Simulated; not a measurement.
# CaBr: energies, forces and stress near the listed structure

A set of self-consistent runs on CaBr under moves of single atoms, further strains and shifts, swapped elements, distortions that keep the symmetry, other functionals, to map its energy surface near the listed cell.

Method: DFT PBEsol, scalar-relativistic, plane waves, PAW.

## Step 1: The starting structure

The structure is hexagonal, space group P-6m2 (No. 187). The conventional cell has a = 3.917 Å, b = 3.917 Å, c = 4.341 Å, α = 90.00°, β = 90.00°, γ = 120.00°. Ca (site symmetry -6m2) is surrounded by 6 Br at 3.13 Å. Br (site symmetry -6m2) is surrounded by 6 Ca at 3.13 Å.

Coordinates:

```cif
data_structure
_symmetry_space_group_name_H-M 'P-6m2'
_symmetry_Int_Tables_number 187
_cell_length_a 3.9170
_cell_length_b 3.9170
_cell_length_c 4.3410
_cell_angle_alpha 90.000
_cell_angle_beta 90.000
_cell_angle_gamma 120.000
_cell_volume 57.68
loop_
_atom_site_label
_atom_site_type_symbol
_atom_site_symmetry_multiplicity
_atom_site_Wyckoff_symbol
_atom_site_fract_x
_atom_site_fract_y
_atom_site_fract_z
_atom_site_occupancy
Ca1 Ca 1 e 0.66667 0.33333 0.00000 1
Br1 Br 1 b 0.00000 0.00000 0.50000 1
```

The structure comes from the Materials Project (structure only).

## Step 2: A change within a subgroup

The change: strain xx, yy, zz, yz, xz, xy = +0.1, -1.1, -3.5, -0.5, +0.0, +0.0 %; atoms moved by 0.10 Å root mean square, at most 0.10 Å.

input.yaml

```yaml
crystal:
  lattice:
    - [3.9195292761, 0.0, 0.0]
    - [-1.9597646381, 3.356418826, -0.0175718078]
    - [0.0, -0.0224865561, 4.1892714514]
  atoms:
    - { symbol: Ca, position: [0.014438608, 0.028877216, 0.0046309643] }
    - { symbol: Br, position: [0.318894722, 0.637789454, 0.4953690357] }
basis:
  ecutwfc: 420
kpoints:
  mp_grid: { grid: [12, 12, 10] }
hamiltonian:
  xc: pbesol
scf:
  occupations: { method: gaussian, width: 0.1 }
output:
  forces: true
  stress: true
  eigenvalues: true
```

Command:

```console
> dft run input.yaml --threads 1 --pin off --max-ram 1331MiB --backend cpu --events-out ev --progress --plain --runs-dir out
```

Log, cut to the lines that bear on the results:

```text
Warning: RAYON_NUM_THREADS=1 ignored (pool sized by the plan → 1); use --threads N
[...]
Pseudopotentials: kind: paw
Pseudopotential: Ca, paw, valence charge 10, recommended cutoff 420 eV (normal), Ca.paw
Pseudopotential: Br, paw, valence charge 7, recommended cutoff 420 eV (normal), Br.paw
Functional definition: PBEsol
[...]
Crystal: 2 atoms, lattice volume = 55.111 Å³
Basis set: ecut = 420 eV, 1095 PW (Γ), exchange–correlation on 54×54×60 points (8 copies of the dense FFT grid, shifted against one another)
Bands: 13, of which v1, the nominal top of the filled ones, is band 9 counted from 1 (8 counted from 0)
Symmetry: 2 space group operations
Space group: Cm (ITA 8), of the structure as read, at distance tolerance 3.8e-5 Å
k-points: 398 of 1440 (time reversal used)
[...]
SCF iter   1: F=—  HF=-4532.746407 eV  |F-HF|=—  |Δ(HF+E_count)|=         —  Δρ=2.83e-3  dr2=3.82e-3  ethr=1.77e-3  ⟨swp⟩=6.7  Hψ=35040  notcnv=0
[...]
SCF iter   6: F=-4532.746451 eV  HF=-4532.746451 eV  |F-HF|=7.43e-8  |Δ(HF+E_count)|=   3.53e-7  Δρ=9.81e-6  dr2=9.50e-8  ethr=5.88e-10  ⟨swp⟩=4.7  Hψ=28395  notcnv=0
[...]
SCF converged after 6 iterations
Free energy (F): -4532.746451 eV
[...]
E sigma→0 (E₀):  -4532.738430 eV
Entropy (-TS):   -0.016041 eV (-8.020 meV/atom)
Fermi energy:    8.345473 eV
[...]
--- Forces (eV/Å), atoms counted from 1 ---
  atom   1  Ca     0.00000000    -0.34474991    -0.12457962
  atom   2  Br    -0.00000000     0.34468442     0.12447010
[...]
--- Stress (GPa, compression-positive) ---
       -1.450650      -0.000000      -0.000000
       -0.000000      -0.118547       0.551782
       -0.000000       0.551782       0.800583
  P = ⅓ Tr σ = -0.2562 GPa (-2.562 kbar)
--- Band table (eV; the first three rows and the last of 398) ---
  k-point 0: bands = ["-33.7237", "-14.8922", "-14.7722", "-14.7547", "-9.5376", "2.6963", "3.5125", "3.5361", "6.5947", "8.5825", "10.6519", "10.8786", "11.0575"]
[...]
```

Wall time 46 s (1 thread of an x86-64 CPU, shared host); peak memory 0.61 GiB.

## Step 3: Changing settings: xc_grid 4

Edit input.yaml of step 2 so:

```diff
@@ -10,2 +10,3 @@
   ecutwfc: 420
+  xc_grid: 4
 kpoints:
@@ -18,3 +19,3 @@
   forces: true
+  eigenvalues: true
   stress: true
-  eigenvalues: true
```

Command:

```console
> dft run input.yaml --threads 1 --pin off --max-ram 1331MiB --backend cpu --events-out ev --progress --plain --runs-dir out
```

Log, cut to the lines that bear on the results:

```text
Warning: RAYON_NUM_THREADS=1 ignored (pool sized by the plan → 1); use --threads N
[...]
[... 4 set-up lines as earlier in the session ...]
[...]
Crystal: 2 atoms, lattice volume = 55.111 Å³
Basis set: ecut = 420 eV, 1095 PW (Γ), exchange–correlation on 108×108×120 points (64 copies of the dense FFT grid, shifted against one another)
Bands: 13, of which v1, the nominal top of the filled ones, is band 9 counted from 1 (8 counted from 0)
[... 2 set-up lines as earlier in the session ...]
k-points: 398 of 1440 (time reversal used)
[...]
SCF iter   1: F=—  HF=-4532.746406 eV  |F-HF|=—  |Δ(HF+E_count)|=         —  Δρ=2.83e-3  dr2=3.82e-3  ethr=1.77e-3  ⟨swp⟩=6.7  Hψ=35040  notcnv=0
[...]
SCF iter   6: F=-4532.746451 eV  HF=-4532.746451 eV  |F-HF|=7.44e-8  |Δ(HF+E_count)|=   3.54e-7  Δρ=9.82e-6  dr2=9.51e-8  ethr=5.88e-10  ⟨swp⟩=4.7  Hψ=28372  notcnv=0
[...]
SCF converged after 6 iterations
Free energy (F): -4532.746451 eV
[...]
E sigma→0 (E₀):  -4532.738430 eV
Entropy (-TS):   -0.016041 eV (-8.020 meV/atom)
Fermi energy:    8.345473 eV
[...]
--- Forces (eV/Å), atoms counted from 1 ---
  atom   1  Ca     0.00000000    -0.34475153    -0.12458035
  atom   2  Br    -0.00000000     0.34468597     0.12447019
[...]
--- Stress (GPa, compression-positive) ---
       -1.450658      -0.000000      -0.000000
       -0.000000      -0.118546       0.551784
       -0.000000       0.551784       0.800580
  P = ⅓ Tr σ = -0.2562 GPa (-2.562 kbar)
--- Band table (eV; the first three rows and the last of 398) ---
  k-point 0: bands = ["-33.7237", "-14.8922", "-14.7722", "-14.7547", "-9.5376", "2.6963", "3.5125", "3.5361", "6.5947", "8.5825", "10.6519", "10.8786", "11.0575"]
[...]
```

It took 46 s on 1 thread of an x86-64 CPU, shared host; peak memory 0.66 GiB.

```csv
run,ending,energy change,pressure (GPa),gap (eV),force (eV/Å),cycles,time
step 2,converged,0,-0.3,0.00,0.37,6,46 s
variant,converged,0.0 meV/atom,-0.3,0.00,0.37,6,46 s
```

Changing the numerical grids leaves the energy as it was (0.0 meV/atom).

## Step 4: One element swapped, cell strained: Ca → Ba, first probe

What differs from the listed cell: Ba takes all sites of Ca, and lengths are scaled by 1.079 as a first guess of the size; strain xx, yy, zz, yz, xz, xy = -0.4, -0.4, +2.6, +0.0, +0.0, +0.0 %.

input.yaml

```yaml
crystal:
  lattice:
    - [4.2104061672, 0.0, 0.0]
    - [-2.1052030836, 3.646318701, 0.0]
    - [0.0, 0.0, 4.8067024368]
  atoms:
    - { symbol: Ba, position: [0.0, 0.0, 0.0] }
    - { symbol: Br, position: [0.33333333, 0.66666667, 0.5] }
basis:
  ecutwfc: 420
kpoints:
  mp_grid: { grid: [6, 6, 4] }
hamiltonian:
  xc: pbesol
scf:
  occupations: { method: gaussian, width: 0.1 }
output:
  forces: true
  stress: true
  eigenvalues: true
```

Command:

```console
> dft run input.yaml --threads 1 --pin off --max-ram 1331MiB --backend cpu --events-out ev --progress --plain --runs-dir out
```

Log, cut to the lines that bear on the results:

```text
Warning: RAYON_NUM_THREADS=1 ignored (pool sized by the plan → 1); use --threads N
[...]
[... 1 set-up line as earlier in the session ...]
Pseudopotential: Ba, paw, valence charge 10, recommended cutoff 420 eV (normal), Ba.paw
[... 2 set-up lines as earlier in the session ...]
[...]
Crystal: 2 atoms, lattice volume = 73.795 Å³
Basis set: ecut = 420 eV, 1427 PW (Γ), exchange–correlation on 60×60×72 points (8 copies of the dense FFT grid, shifted against one another)
Bands: 13, of which v1, the nominal top of the filled ones, is band 9 counted from 1 (8 counted from 0)
Symmetry: 12 space group operations
Space group: P-6m2 (ITA 187), of the structure as read, at distance tolerance 4.2e-5 Å
k-points: 21 of 144 (time reversal used)
[...]
SCF iter   1: F=—  HF=-8602.189345 eV  |F-HF|=—  |Δ(HF+E_count)|=         —  Δρ=2.32e-3  dr2=4.34e-3  ethr=1.77e-3  ⟨swp⟩=8.6  Hψ=2115  notcnv=0
[...]
SCF iter   7: F=-8602.190138 eV  HF=-8602.190138 eV  |F-HF|=1.94e-8  |Δ(HF+E_count)|=   2.75e-7  Δρ=4.25e-6  dr2=2.58e-8  ethr=5.88e-10  ⟨swp⟩=4.8  Hψ=1373  notcnv=0
[...]
SCF converged after 7 iterations
Free energy (F): -8602.190138 eV
[...]
E sigma→0 (E₀):  -8602.184200 eV
Entropy (-TS):   -0.011875 eV (-5.938 meV/atom)
Fermi energy:    8.291734 eV
[...]
--- Forces (eV/Å), atoms counted from 1 ---
  atom   1  Ba     0.00000000     0.00000000     0.00000000
  atom   2  Br     0.00000000     0.00000000     0.00000000
[...]
--- Stress (GPa, compression-positive) ---
       -0.791719       0.000000       0.000000
        0.000000      -0.791719       0.000000
        0.000000       0.000000      -2.025546
  P = ⅓ Tr σ = -1.2030 GPa (-12.030 kbar)
--- Band table (eV; the first three rows and the last of 21) ---
  k-point 0: bands = ["-20.8110", "-8.8275", "-6.0965", "-5.7069", "-5.7069", "3.3000", "3.7090", "3.7090", "6.7888", "8.4442", "10.3636", "10.3636", "11.6378"]
[...]
```

Run time: 5.1 s. Hardware: 1 thread of an x86-64 CPU, shared host; peak memory 0.35 GiB.

## Step 5: One element swapped, cell strained: Ca → Ba

Edit input.yaml of step 4 so:

```diff
@@ -11,3 +11,3 @@
 kpoints:
-  mp_grid: { grid: [6, 6, 4] }
+  mp_grid: { grid: [12, 12, 10] }
 hamiltonian:
```

Command:

```console
> dft run input.yaml --threads 1 --pin off --max-ram 1331MiB --backend cpu --events-out ev --progress --plain --runs-dir out
```

Log, cut to the lines that bear on the results:

```text
Warning: RAYON_NUM_THREADS=1 ignored (pool sized by the plan → 1); use --threads N
[...]
[... 4 set-up lines as earlier in the session ...]
[...]
Crystal: 2 atoms, lattice volume = 73.795 Å³
Basis set: ecut = 420 eV, 1427 PW (Γ), exchange–correlation on 60×60×72 points (8 copies of the dense FFT grid, shifted against one another)
Bands: 13, of which v1, the nominal top of the filled ones, is band 9 counted from 1 (8 counted from 0)
[... 2 set-up lines as earlier in the session ...]
k-points: 114 of 1440 (time reversal used)
[...]
SCF iter   1: F=—  HF=-8602.198842 eV  |F-HF|=—  |Δ(HF+E_count)|=         —  Δρ=2.27e-3  dr2=3.79e-3  ethr=1.77e-3  ⟨swp⟩=8.6  Hψ=11620  notcnv=0
[...]
SCF iter   7: F=-8602.199765 eV  HF=-8602.199765 eV  |F-HF|=2.04e-8  |Δ(HF+E_count)|=   2.43e-7  Δρ=4.29e-6  dr2=2.67e-8  ethr=5.88e-10  ⟨swp⟩=4.7  Hψ=7326  notcnv=0
[...]
SCF converged after 7 iterations
Free energy (F): -8602.199765 eV
[...]
E sigma→0 (E₀):  -8602.193103 eV
Entropy (-TS):   -0.013324 eV (-6.662 meV/atom)
Fermi energy:    8.261244 eV
[...]
--- Forces (eV/Å), atoms counted from 1 ---
  atom   1  Ba     0.00000000     0.00000000     0.00000000
  atom   2  Br     0.00000000     0.00000000     0.00000000
[...]
--- Stress (GPa, compression-positive) ---
       -0.910730       0.000000       0.000000
        0.000000      -0.910730       0.000000
        0.000000       0.000000      -1.900478
  P = ⅓ Tr σ = -1.2406 GPa (-12.406 kbar)
--- Band table (eV; the first three rows and the last of 114) ---
  k-point 0: bands = ["-20.8100", "-8.8316", "-6.0973", "-5.7050", "-5.7050", "3.2962", "3.7055", "3.7055", "6.7908", "8.4434", "10.3652", "10.3652", "11.6371"]
[...]
```

Wall time 21 s (1 thread of an x86-64 CPU, shared host); peak memory 0.45 GiB.

## Step 6: A distortion that keeps the symmetry

Against the listed cell: strain xx, yy, zz, yz, xz, xy = +2.5, +2.5, +1.0, +0.0, +0.0, +0.0 %.

input.yaml

```yaml
crystal:
  lattice:
    - [4.0165930907, 0.0, 0.0]
    - [-2.0082965454, 3.4784716532, 0.0]
    - [0.0, 0.0, 4.3862675743]
  atoms:
    - { symbol: Ca, position: [0.0, 0.0, 0.0] }
    - { symbol: Br, position: [0.33333333, 0.66666667, 0.5] }
basis:
  ecutwfc: 420
kpoints:
  mp_grid: { grid: [12, 12, 10] }
hamiltonian:
  xc: pbesol
scf:
  occupations: { method: gaussian, width: 0.1 }
output:
  forces: true
  stress: true
  eigenvalues: true
  populations: true
```

Command:

```console
> dft run input.yaml --threads 1 --pin off --max-ram 1331MiB --backend cpu --events-out ev --progress --plain --runs-dir out
```

Log, cut to the lines that bear on the results:

```text
Warning: RAYON_NUM_THREADS=1 ignored (pool sized by the plan → 1); use --threads N
[...]
[... 4 set-up lines as earlier in the session ...]
[...]
Crystal: 2 atoms, lattice volume = 61.283 Å³
Basis set: ecut = 420 eV, 1203 PW (Γ), exchange–correlation on 54×54×60 points (8 copies of the dense FFT grid, shifted against one another)
Bands: 13, of which v1, the nominal top of the filled ones, is band 9 counted from 1 (8 counted from 0)
[... 1 set-up line as earlier in the session ...]
Space group: P-6m2 (ITA 187), of the structure as read, at distance tolerance 3.9e-5 Å
k-points: 114 of 1440 (time reversal used)
[...]
SCF converged after 7 iterations
Free energy (F): -4532.716329 eV
[...]
E sigma→0 (E₀):  -4532.706236 eV
Entropy (-TS):   -0.020186 eV (-10.093 meV/atom)
Fermi energy:    7.250810 eV
[...]
--- Forces (eV/Å), atoms counted from 1 ---
  atom   1  Ca     0.00000000     0.00000000     0.00000000
  atom   2  Br    -0.00000000    -0.00000000     0.00000000
[...]
--- Stress (GPa, compression-positive) ---
       -2.790769      -0.000000       0.000000
       -0.000000      -2.790769       0.000000
        0.000000       0.000000      -1.934170
  P = ⅓ Tr σ = -2.5052 GPa (-25.052 kbar)
--- Band table (eV; the first three rows and the last of 114) ---
  k-point 0: bands = ["-35.1415", "-16.2710", "-16.1651", "-16.1651", "-10.1913", "1.8386", "2.6794", "2.6794", "5.3501", "7.6198", "9.4337", "9.4337", "9.8905"]
[...]
--- Löwdin populations: 2 sites ---
  site symbol       q [e]
     0     Ca      8.7690
     1     Br      7.6454
  spilling = 0.034449 (of n_electrons = 17.000000)
```

It took 19 s on 1 thread of an x86-64 CPU, shared host; peak memory 0.4 GiB.

Per atom:

```csv
atom,Löwdin electrons
Ca1,8.77
Br2,7.65
```

The Löwdin counts miss 0.59 of the 17 electrons, which the atomic orbitals do not span, so they are no charges.

(Part 1 of 2 ends here.)
